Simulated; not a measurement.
# MoS2 (R-3m): one cell under locks on the spin (series 2), part 3 of 4

What does it cost to force the spins of MoS2 (R-3m) into other sizes and orders? Cell and atoms stay fixed.

DFT PBEsol without U, plane waves, PAW.

**6. Canted directions free, 120°**

The COD entry's cell or inner coordinates are ideal or old and differ from later refinements, so a difference from it is no clean test against experiment.

input.yaml

```yaml
crystal:
  lattice:
    - [1.58550029, -0.91538902, 12.2299965]
    - [-1.58550029, -0.91538902, 12.2299965]
    - [0.0, -3.66155608, 12.2299965]
  atoms:
    - { symbol: Mo, position: [0.0, 0.0, 0.0], spin: 2.0, spin_axis: [0.0, 0.0, 1.0] }
    - { symbol: S, position: [0.75, 0.75, 0.625] }
    - { symbol: S, position: [0.25, 0.25, 0.875] }
    - { symbol: Mo, position: [0.0, 0.0, 0.5], spin: 2.0, spin_axis: [0.866025, 0.0, -0.5] }
    - { symbol: S, position: [0.75, 0.75, 0.125] }
    - { symbol: S, position: [0.25, 0.25, 0.375] }
basis:
  ecutwfc: 420
  ecutrho_ratio: 4
kpoints:
  mp_grid: { grid: [7, 7, 7] }
hamiltonian:
  xc: pbesol
scf:
  occupations: { method: gaussian, width: 0.05 }
  lower_state_search: "off"
  max_iter: 150
output:
  forces: true
  stress: true
  eigenvalues: true
  populations: true
  hubbard: { sites: [{ site: 0, l: d }, { site: 3, l: d }] }
  write_density: true
  write_potential: true
  elf: true
  volumetric_format: npy
magnetization:
  noncollinear: true
  spin_orbit: false
```

Spins may be non-collinear here, without spin–orbit coupling.

Started as:

```bash
$ dft run input.yaml --threads 4 --pin off --max-ram 6144MiB --backend cpu --events-out ev --progress --plain --runs-dir out
```

Standard output:

```text
Warning: RAYON_NUM_THREADS=4 ignored (pool sized by the plan → 4); use --threads N
basis.fft_grid_basis auto: the FFT boxes are laid along the combinations [[1, -1, 0], [0, 1, 0], [0, -1, 1]] of the cell's own vectors, 3.171, 12.366 and 3.171 Å long. The dense box has 24×90×24 points. Along the cell's own vectors, as sized, it would have 90×90×90, 14.06 times as many. Of the 24 symmetry operations that the crystal satisfies within crystal.symmetry.tolerance (time reversal apart; of a slab, those that keep its plane) the dense box along the cell's own vectors carries 24, and the one as laid loses 16 of those. basis.fft_grid_basis: typed keeps the cell's own vectors: state it where this run's energies or levels are differenced outside the engine with another run's, or held beside a run that keeps those vectors. Those combinations have planes normal to reciprocal vector 3, as the cell's own vectors have. Each planar average written beside output.write_density, output.write_potential has a row for each plane of the box: 24. The volumetric files lie along those combinations, not along the cell's own vectors: a cube or XSF file states them, and fields.json those of NumPy files.
Engine: dft, aarch64-unknown-linux-gnu
Pseudopotentials: kind: paw
Pseudopotential: Mo, paw, valence charge 14, recommended cutoff 420 eV (normal), Mo.paw
Pseudopotential: S, paw, valence charge 6, recommended cutoff 420 eV (normal), S.paw
Functional definition: PBEsol
  exchange = pbesol_x
  correlation = pbesol_c
Crystal: 6 atoms, lattice volume = 106.500 Å³
Basis set: ecut = 420 eV, 2093 PW (Γ), FFT grids on a1−a2, a2, −a2+a3, exchange–correlation on 48×180×48 points (8 copies of the dense FFT grid, shifted against one another)
Bands: 64, of which v1, the nominal top of the filled ones, is band 52 counted from 1 (51 counted from 0)
Symmetry: 24 space group operations + 24 with time reversal
Moments: of one size on atoms that these operations exchange, one fixing the others by the rotation that the starting moments gave each, and all in one plane where the starting moments lie in one or along one axis (crystal.symmetry.detect: false holds none)
k-points: 44 of 343
Non-local potential: Mo, projectors of the file, l = 0: 3, l = 1: 2, l = 2: 2, l = 3: 1
Non-local potential: S, projectors of the file, l = 0: 2, l = 1: 2, l = 2: 2
PAW form: soft (Blöchl's): semilocal exchange-correlation on the pseudo side does not see the compensation charge
PAW frozen core: Mo, regenerated for the run's functional, and the local potential with it (the file was generated under x = pbe(κ = 0.804, μ = 0.2195149727645171), c = pbe(β = 0.06672455060314922))
PAW frozen core: S, regenerated for the run's functional, and the local potential with it (the file was generated under x = pbe(κ = 0.804, μ = 0.2195149727645171), c = pbe(β = 0.06672455060314922))
PAW one-centre angular grid: Mo, 590 points (default); XC on 64 Gauss nodes
PAW one-centre angular grid: S, 110 points (default); XC on 64 Gauss nodes
Initial density: superposition of atomic densities (chi_scale 0.1, normalization cell)
Starting moments: Σ|m| = 4 μB on 2 of 6 sites
Initial wavefunctions: pseudopotential atomic-orbital guess
Functional: x = pbesol(κ = 0.804, μ = 0.12345679012345678), c = pbesol(β = 0.046)
SCF iter   1: F=—  HF=-13340.681146 eV  |F-HF|=—  |Δ(HF+E_count)|=         —  Δρ=8.90e-2  dr2=1.33e1  dr2_m=2.68e0  ethr=3.10e-3  |M|=2.94e-1 ∫|m|=9.43e-1 μB  |m|>n=0.0e0 m-floor=0.0e0 τ_xc=1.9e-4 mc-row=0.0e0  β_m=0.30  ⟨swp⟩=6.2  Hψ=10859  notcnv=0  defer=5
preconditioner: auto → Kerker (q_TF=auto, 2.421 Å⁻¹)  [metal: Δε(μ)=0.011 eV  Ē_g=8.427 eV  σ=0.050 eV  W_gap=0.12  n_scr=26 (ndim 8)  ℏωp=21.6 eV  f_vac=0.002  D(μ)=4.16/eV (n_scr^D=40)]
spin=Noncollinear: Kerker preconditioning applied to the charge; magnetization (m_x, m_y, m_z) channels mix plain (no charge-response kernel on spin).
SCF iter   2: F=—  HF=-13338.826369 eV  |F-HF|=—  |Δ(HF+E_count)|=    1.85e0  Δρ=5.95e-2  dr2=2.91e0  dr2_m=1.38e0  ethr=3.10e-3  |M|=2.49e-1 ∫|m|=8.71e-1 μB  |m|>n=0.0e0 m-floor=0.0e0 τ_xc=9.8e-4 mc-row=0.0e0  β_m=0.30  ⟨swp⟩=3.0  Hψ=5536  notcnv=0  defer=194
SCF iter   3: F=—  HF=-13338.434437 eV  |F-HF|=—  |Δ(HF+E_count)|=   3.92e-1  Δρ=4.19e-2  dr2=6.70e-1  dr2_m=6.83e-1  ethr=3.10e-3  |M|=2.30e-1 ∫|m|=8.31e-1 μB  |m|>n=0.0e0 m-floor=0.0e0 τ_xc=1.0e-3 mc-row=0.0e0  β_m=0.30  ⟨swp⟩=3.4  Hψ=4928  notcnv=0  defer=192
SCF iter   4: F=—  HF=-13338.575824 eV  |F-HF|=—  |Δ(HF+E_count)|=   1.41e-1  Δρ=3.30e-2  dr2=7.70e-1  dr2_m=4.21e-1  ethr=1.29e-3  |M|=2.13e-1 ∫|m|=6.01e-1 μB  |m|>n=0.0e0 m-floor=0.0e0 τ_xc=7.9e-4 mc-row=0.0e0  β_m=0.30  ⟨swp⟩=3.4  Hψ=5211  notcnv=0  defer=180
SCF iter   5: F=—  HF=-13338.521970 eV  |F-HF|=—  |Δ(HF+E_count)|=   5.39e-2  Δρ=2.35e-2  dr2=1.18e-1  dr2_m=2.11e-1  ethr=1.29e-3  |M|=2.36e-1 ∫|m|=5.65e-1 μB  |m|>n=0.0e0 m-floor=0.0e0 τ_xc=8.2e-4 mc-row=0.0e0  β_m=0.30  ⟨swp⟩=2.7  Hψ=4445  notcnv=0  defer=180
SCF iter   6: F=—  HF=-13338.553583 eV  |F-HF|=—  |Δ(HF+E_count)|=   3.16e-2  Δρ=1.85e-2  dr2=4.76e-2  dr2_m=1.31e-1  ethr=2.27e-4  |M|=1.97e-1 ∫|m|=4.40e-1 μB  |m|>n=0.0e0 m-floor=0.0e0 τ_xc=8.2e-4 mc-row=0.0e0  β_m=0.30  ⟨swp⟩=3.1  Hψ=4807  notcnv=0  defer=156
SCF iter   7: F=—  HF=-13338.571112 eV  |F-HF|=—  |Δ(HF+E_count)|=   1.75e-2  Δρ=1.39e-2  dr2=1.09e-3  dr2_m=7.38e-2  ethr=9.15e-5  |M|=1.90e-1 ∫|m|=3.79e-1 μB  |m|>n=0.0e0 m-floor=0.0e0 τ_xc=7.4e-4 mc-row=0.0e0  β_m=0.30  ⟨swp⟩=2.1  Hψ=4171  notcnv=0  defer=152
Mixer restart at iter 7: flushing history
spin-set hold released at iteration 7 (site moments contracting): the magnetisation degrees of freedom join the quasi-Newton model from the next iteration; the mixer history was flushed
SCF iter   8: F=—  HF=-13338.585827 eV  |F-HF|=—  |Δ(HF+E_count)|=   1.47e-2  Δρ=1.07e-2  dr2=5.03e-4  dr2_m=4.43e-2  ethr=2.10e-6  |M|=1.68e-1 ∫|m|=3.15e-1 μB  |m|>n=0.0e0 m-floor=0.0e0 τ_xc=6.4e-4 mc-row=0.0e0  β_m=0.65  ⟨swp⟩=2.0  Hψ=4132  notcnv=0  defer=152
SCF iter   9: F=—  HF=-13338.611120 eV  |F-HF|=—  |Δ(HF+E_count)|=   2.53e-2  Δρ=9.78e-4  dr2=9.09e-4  dr2_m=4.34e-4  ethr=9.68e-7  |M|=5.86e-2 ∫|m|=7.53e-2 μB  |m|>n=0.0e0 m-floor=0.0e0 τ_xc=1.6e-4 mc-row=0.0e0  β_m=0.68  ⟨swp⟩=3.2  Hψ=6791  notcnv=0  defer=152
SCF iter  10: F=—  HF=-13338.611493 eV  |F-HF|=—  |Δ(HF+E_count)|=   3.73e-4  Δρ=6.24e-4  dr2=3.47e-5  dr2_m=1.68e-4  ethr=9.68e-7  |M|=4.46e-2 ∫|m|=5.08e-2 μB  |m|>n=0.0e0 m-floor=0.0e0 τ_xc=5.2e-5 mc-row=0.0e0  β_m=0.84  ⟨swp⟩=2.0  Hψ=4667  notcnv=0  defer=152
SCF iter  11: F=—  HF=-13338.611681 eV  |F-HF|=—  |Δ(HF+E_count)|=   1.87e-4  Δρ=2.49e-4  dr2=8.13e-6  dr2_m=2.52e-5  ethr=6.68e-8  |M|=1.74e-2 ∫|m|=1.96e-2 μB  |m|>n=0.0e0 m-floor=0.0e0 τ_xc=2.2e-5 mc-row=0.0e0  β_m=0.92  ⟨swp⟩=2.0  Hψ=5151  notcnv=0  defer=152
SCF iter  12: F=—  HF=-13338.611724 eV  |F-HF|=—  |Δ(HF+E_count)|=   4.33e-5  Δρ=4.10e-5  dr2=1.27e-6  dr2_m=6.83e-7  ethr=1.56e-8  |M|=2.49e-3 ∫|m|=2.90e-3 μB  |m|>n=0.0e0 m-floor=0.0e0 τ_xc=4.1e-7 mc-row=0.0e0  β_m=0.96  ⟨swp⟩=2.7  Hψ=5152  notcnv=0  defer=152
SCF iter  13: F=—  HF=-13338.611725 eV  |F-HF|=—  |Δ(HF+E_count)|=   9.86e-7  Δρ=9.59e-6  dr2=1.44e-7  dr2_m=3.76e-8  ethr=2.44e-9  |M|=3.38e-4 ∫|m|=4.75e-4 μB  |m|>n=0.0e0 m-floor=0.0e0 τ_xc=1.7e-8 mc-row=0.0e0  β_m=0.98  ⟨swp⟩=2.0  Hψ=4274  notcnv=0  defer=152
iter 14 did not close the SCF: its close was put off for a magnetic moment that had not settled (scf_convergence_deferred on its scf_iter line)
SCF iter  14: F=-13338.611725 eV  HF=-13338.611725 eV  |F-HF|=1.46e-8  |Δ(HF+E_count)|=   4.93e-8  Δρ=2.52e-6  dr2=3.00e-8  dr2_m=1.20e-9  ethr=1.92e-10  |M|=3.60e-5 ∫|m|=6.67e-5 μB  |m|>n=0.0e0 m-floor=0.0e0 τ_xc=2.1e-11 mc-row=0.0e0  β_m=0.99  ⟨swp⟩=15.1  Hψ=19983  notcnv=0
iter 15 did not close the SCF: its close was put off for a magnetic moment that had not settled (scf_convergence_deferred on its scf_iter line)
SCF iter  15: F=-13338.611725 eV  HF=-13338.611725 eV  |F-HF|=2.19e-9  |Δ(HF+E_count)|=   2.22e-9  Δρ=9.21e-7  dr2=4.24e-9  dr2_m=2.87e-10  ethr=5.76e-11  |M|=5.98e-5 ∫|m|=6.64e-5 μB  |m|>n=0.0e0 m-floor=0.0e0 τ_xc=1.0e-11 mc-row=0.0e0  β_m=1.00  ⟨swp⟩=5.9  Hψ=15851  notcnv=0
SCF iter  16: F=-13338.611725 eV  HF=-13338.611725 eV  |F-HF|=1.46e-11  |Δ(HF+E_count)|=  7.31e-10  Δρ=2.93e-7  dr2=9.60e-11  dr2_m=3.29e-11  ethr=8.16e-12  |M|=1.52e-5 ∫|m|=1.76e-5 μB  |m|>n=0.0e0 m-floor=0.0e0 τ_xc=1.0e-12 mc-row=0.0e0  ⟨swp⟩=5.0  Hψ=15371  notcnv=0
WARN: the starting moments were not kept: the SCF closed with an absolute magnetisation of 1.7e-5 μB, where they sum to 4 μB in size (2 sites). That is at most 0.1 of that sum. Measured as dr2_m measures the in/out step, that magnetisation stands 3.3e-11 eV from none, at or under the dr2_threshold of 1.0e-7 eV: it is no larger than a step whose dr2_m would equal this threshold. The system may hold no moment; this SCF shows only that its start led to no more than that. To try another start: raise the starting moments (crystal.atoms[].spin, magnetization.per_species, magnetization.initial_magnetization, or on a non-collinear deck that types none of these the spinor_matrix: blocks that start its atoms; where the total moment is fixed, keep their sum and leave initial_magnetization as it is; typed ones take the place of any that the run laid by itself, positive ones on a crystal's lanthanoids without a Hubbard term where scf.initial_density.shell_occupations: [] is typed) or, if the notice of its spin-set hold's release reads "site moments contracting" or "site moments show no strong build", lengthen the hold (scf.mixing.spin_hold: { on: { confirm: 4 } }). Each may lead to a state that holds a moment. A second SCF, from the converged charge density, with the starting moments and any scf.initial_density.shell_occupations laid on it anew, would have followed, and was not run: the deck does not ask for one (magnetization.retry_lost_moments is false, the default). To let it run, set magnetization.retry_lost_moments: true and run the deck again, where that key's refused combinations let it; where memory then withholds it, that run's warning says so.
SCF 1 converged in 16 iterations: F = -13338.611725 eV  dr2 = 9.60e-11
SCF converged after 16 iterations
Magnetization: |M| = 0.0000 μB,  M = (-0.0000, -0.0000, -0.0000) μB
Absolute magnetization: 0.0000 μB (∫|m|, with the PAW one-centre terms)
  site 0: m = (-0.0000, +0.0000, -0.0000) μB, |m| = 0.0000 μB  (R = 0.98 Å)
  site 1: m = (+0.0000, -0.0000, -0.0000) μB, |m| = 0.0000 μB  (R = 0.98 Å)
  site 2: m = (-0.0000, -0.0000, +0.0000) μB, |m| = 0.0000 μB  (R = 0.98 Å)
  site 3: m = (-0.0000, -0.0000, -0.0000) μB, |m| = 0.0000 μB  (R = 0.98 Å)
  site 4: m = (-0.0000, +0.0000, +0.0000) μB, |m| = 0.0000 μB  (R = 0.98 Å)
  site 5: m = (+0.0000, +0.0000, -0.0000) μB, |m| = 0.0000 μB  (R = 0.98 Å)
Free energy (F): -13338.611725 eV
Harris-Foulkes:  -13338.611725 eV  (|F-HF|=1.46e-11)
Internal energy: -13338.605493 eV  (E = F + TS)
E sigma→0 (E₀):  -13338.608609 eV
Entropy (-TS):   -0.006232 eV (-1.039 meV/atom)
Fermi energy:    11.217500 eV
--- Per-component energies (eV) ---
  E_band       = -314.033511
  E_kinetic    = 1314.850665
  E_local      = -3959.093408  (includes V_loc(G=0)·N_el)
  E_nonlocal   = 403.592977
  E_hartree    = 1522.924113
  E_xc         = -751.579585
  E_vxc        = -809.452108  (∫ρ·V_xc dr)
  E_paw        = -8624.086603  (= ΣΔE_a)
  E_vpaw       = -309.779289  (= ΣTr[D̂ρ^β])
  E_aug_tail   = 0.000071  (compensation charges beyond the density's cutoff)
  E_ewald      = -3245.880119
  E_core_change = 0.666396  (= ΣΔE_core)
  E_smearing   = -0.006232  (= −TS)
  E_closure    = -0.000000  (closes the sum)
  Σ components = -13338.611725   (vs F -13338.611725, Δ=0.00e0)
--- Forces (eV/Å), atoms counted from 1 ---
  atom   1  Mo     0.00000000    -0.00000000     0.00000000
  atom   2  S     -0.00000000     0.00000000     0.76707514
  atom   3  S      0.00000000    -0.00000000    -0.76707514
  atom   4  Mo     0.00000000     0.00000000     0.00000000
  atom   5  S     -0.00000000     0.00000000     0.76707514
  atom   6  S      0.00000000    -0.00000000    -0.76707514
  max |Σ_I F_I| component: 6.66e-16 eV/Å
--- Stress (GPa, compression-positive) ---
        1.548709       0.000000       0.000000
        0.000000       1.548709      -0.000000
        0.000000      -0.000000       6.262529
  P = ⅓ Tr σ = 3.1200 GPa (31.200 kbar)
--- Band table (eV; the first three rows and the last of 44) ---
  k-point 0: bands = ["-50.6071", "-50.6071", "-50.6071", "-50.6071", "-24.7232", "-24.7232", "-24.7231", "-24.7231", "-24.6168", "-24.6168", "-24.6168", "-24.6168", "-24.6168", "-24.6168", "-24.6168", "-24.6168", "-4.0694", "-4.0694", "-3.8135", "-3.8135", "-2.8260", "-2.8260", "-2.4060", "-2.4060", "3.9957", "3.9957", "4.9954", "4.9954", "6.8815", "6.8815", "6.8815", "6.8815", "6.8981", "6.8981", "6.8981", "6.8981", "7.1936", "7.1936", "9.3595", "9.3595", "9.8360", "9.8360", "10.0394", "10.0394", "10.0394", "10.0394", "10.0498", "10.0498", "10.0498", "10.0498", "10.7966", "10.7966", "10.7966", "10.7966", "10.8990", "10.8990", "10.8990", "10.8990", "11.0597", "11.0597", "14.5112", "14.5112", "14.5112", "14.5112"]
  k-point 1: bands = ["-50.5995", "-50.5995", "-50.5995", "-50.5995", "-24.7079", "-24.7079", "-24.7079", "-24.7078", "-24.6938", "-24.6938", "-24.6937", "-24.6937", "-24.6343", "-24.6343", "-24.6343", "-24.6343", "-3.7390", "-3.7390", "-3.4896", "-3.4896", "-2.7182", "-2.7182", "-2.3496", "-2.3496", "4.4120", "4.4120", "5.3449", "5.3449", "5.8362", "5.8362", "6.2528", "6.2528", "7.0416", "7.0416", "7.0705", "7.0705", "8.0402", "8.0403", "8.4849", "8.4849", "8.6084", "8.6084", "9.2565", "9.2565", "9.3017", "9.3017", "9.6392", "9.6392", "9.8586", "9.8586", "10.3233", "10.3233", "11.2039", "11.2039", "11.5427", "11.5427", "11.6444", "11.6444", "11.8814", "11.8814", "13.7538", "13.7538", "13.8792", "13.8793"]
  k-point 2: bands = ["-50.5823", "-50.5823", "-50.5823", "-50.5823", "-24.8641", "-24.8641", "-24.8641", "-24.8641", "-24.6734", "-24.6734", "-24.6734", "-24.6734", "-24.6726", "-24.6726", "-24.6726", "-24.6726", "-2.9049", "-2.9049", "-2.7583", "-2.7583", "-2.3596", "-2.3596", "-2.1960", "-2.1960", "4.9359", "4.9359", "5.2768", "5.2768", "5.7284", "5.7284", "5.9905", "5.9905", "6.2184", "6.2184", "6.5137", "6.5137", "7.0705", "7.0705", "7.1136", "7.1136", "8.5613", "8.5613", "8.7416", "8.7416", "8.9785", "8.9785", "9.0685", "9.0685", "9.4278", "9.4278", "9.6026", "9.6026", "11.7019", "11.7019", "11.9365", "11.9365", "11.9992", "11.9992", "12.3012", "12.3012", "13.8939", "13.8939", "14.3830", "14.3830"]
  k-point 43: bands = ["-50.6071", "-50.6071", "-50.6071", "-50.6071", "-24.7231", "-24.7231", "-24.7231", "-24.7231", "-24.6168", "-24.6168", "-24.6168", "-24.6168", "-24.6168", "-24.6168", "-24.6168", "-24.6168", "-3.9860", "-3.9860", "-3.9309", "-3.9309", "-2.6471", "-2.6471", "-2.5556", "-2.5556", "4.3130", "4.3130", "4.5237", "4.5237", "6.8879", "6.8879", "6.8879", "6.8879", "6.8916", "6.8916", "6.8916", "6.8916", "7.9127", "7.9127", "8.3168", "8.3168", "10.0429", "10.0429", "10.0429", "10.0429", "10.0452", "10.0452", "10.0453", "10.0453", "10.5895", "10.5895", "10.7956", "10.7956", "10.8365", "10.8365", "10.8365", "10.8365", "10.8593", "10.8593", "10.8593", "10.8593", "14.5565", "14.5565", "14.5565", "14.5565"]
--- Löwdin populations: 6 sites ---
  site symbol       q [e]
     0     Mo     13.6803
     1      S      6.0568
     2      S      6.0568
     3     Mo     13.6803
     4      S      6.0568
     5      S      6.0568
  spilling = 0.007928 (of n_electrons = 52.000000)
--- Occupation matrices: 2 shells (Löwdin-built; ε = 2.00e-2, provisional) ---
  Mo0 d_4D: site group D3d (-3m)
  Mo0 d_4D spinor Tr n = 5.2047  λ = 0.477 0.477 0.477 0.477 0.538 0.538 0.555 0.555 0.555 0.555  [4× x2-y2 0.34 Eg(1.00) | 6× z2 0.33 Eg(0.67)]
  Mo3 d_4D: site group D3d (-3m)
  Mo3 d_4D spinor Tr n = 5.2047  λ = 0.477 0.477 0.477 0.477 0.538 0.538 0.555 0.555 0.555 0.555  [4× x2-y2 0.34 Eg(1.00) | 6× z2 0.33 Eg(0.67)]
  Tr n, λ and their labels are of the run-group-symmetrised matrices; stabiliser: 48 of 48 elements of G0×{1,Θ} up to a turn of all spins (closed), max defect 2.5e-15 at τ = 4.2e-3
```

Wall time 43 s (4 threads of Arm Neoverse V1, shared host); peak memory 0.93 GiB.

Result: no gap, pressure 3.1 GPa, no moment over 0.05 μB in any sphere, largest force component 0.77 eV/Å, 24 symmetry operations imposed.

The shells' filling, with natural orbitals sorted by occupation:

```tsv
shell	channel	electrons	over 0.8	0.2 to 0.8	under 0.2
Mo 4d (atom 1)	both spins	5.20	0	10	0
```

Density in a lattice plane of the grid's cell (edges 12.37 and 3.17 Å, at 0.000 of the third edge), which holds Mo.

Ten even steps from ' ' (0.04 e/Å³) to '@' (6.30 e/Å³):
```
##--              ..          ..              --
      ..              --##--              ..    
    ......            ##@@##            ......  
      ..              --##--              ..    
##--              ..          ..              --
@@##            ......      ......            ##
```
Columns run along the first of these edges and rows up along the second, over one cell in 24 and 6 even steps from the bottom left corner. Atoms in the plane (fractional): Mo at (0.00, 0.00), Mo at (0.50, 0.50).

ELF in the same plane.

Ten even steps from '0' (0.02) to '9' (0.88):
```
862541079972227997014526
227997014526862541079972
358899200128282100299885
227997014526862541079972
862541079972227997014526
282100299885358899200128
```
Columns run along the first of these edges and rows up along the second, over one cell in 24 and 6 even steps from the bottom left corner. Atoms in the plane (fractional): Mo at (0.00, 0.00), Mo at (0.50, 0.50).

Both are smooth fields of the valence electrons: close to the nuclei they are not physical.

Maxima of ELF outside the ion cores: 0.95 beside S, off the lines to its neighbours, 0.8 Å from S; 0.85 in the shell around S, 0.7 Å from S; 0.85 on the S–Mo line, 0.8 Å from S.

ELF in the plane through atom 1 (Mo) and two of its nearest S neighbours, 7.2 Å on a side, that atom in the middle and its first bond to the right.

Values, 10 rows by 13 columns:
```
0.34 0.72 0.72 0.12 0.22 0.67 0.50 0.16 0.42 0.51 0.35 0.30 0.23
0.16 0.02 0.02 0.19 0.88 0.82 0.66 0.78 0.28 0.73 0.74 0.23 0.70
0.33 0.02 0.02 0.13 0.78 0.62 0.46 0.73 0.24 0.73 0.73 0.30 0.78
0.07 0.58 0.67 0.31 0.23 0.48 0.38 0.28 0.28 0.28 0.41 0.37 0.19
0.70 0.91 0.50 0.82 0.41 0.63 0.69 0.61 0.37 0.74 0.42 0.82 0.48
0.48 0.82 0.42 0.74 0.37 0.61 0.69 0.63 0.41 0.82 0.50 0.91 0.70
0.19 0.37 0.41 0.28 0.28 0.28 0.38 0.48 0.23 0.31 0.67 0.58 0.07
0.78 0.30 0.73 0.73 0.24 0.73 0.46 0.62 0.78 0.13 0.02 0.02 0.33
0.70 0.23 0.74 0.73 0.28 0.78 0.66 0.82 0.88 0.19 0.02 0.02 0.16
0.23 0.30 0.35 0.51 0.42 0.16 0.50 0.67 0.22 0.12 0.72 0.72 0.34
```
Atoms in the plane (Å from the middle): S (-2.4, 0.0), S (0.3, -2.4), Mo (-2.1, -2.4), S (-0.3, 2.4), S (2.4, 0.0), Mo (0.0, 0.0), Mo (2.1, 2.4).

(Continued in part 4 of 4.)
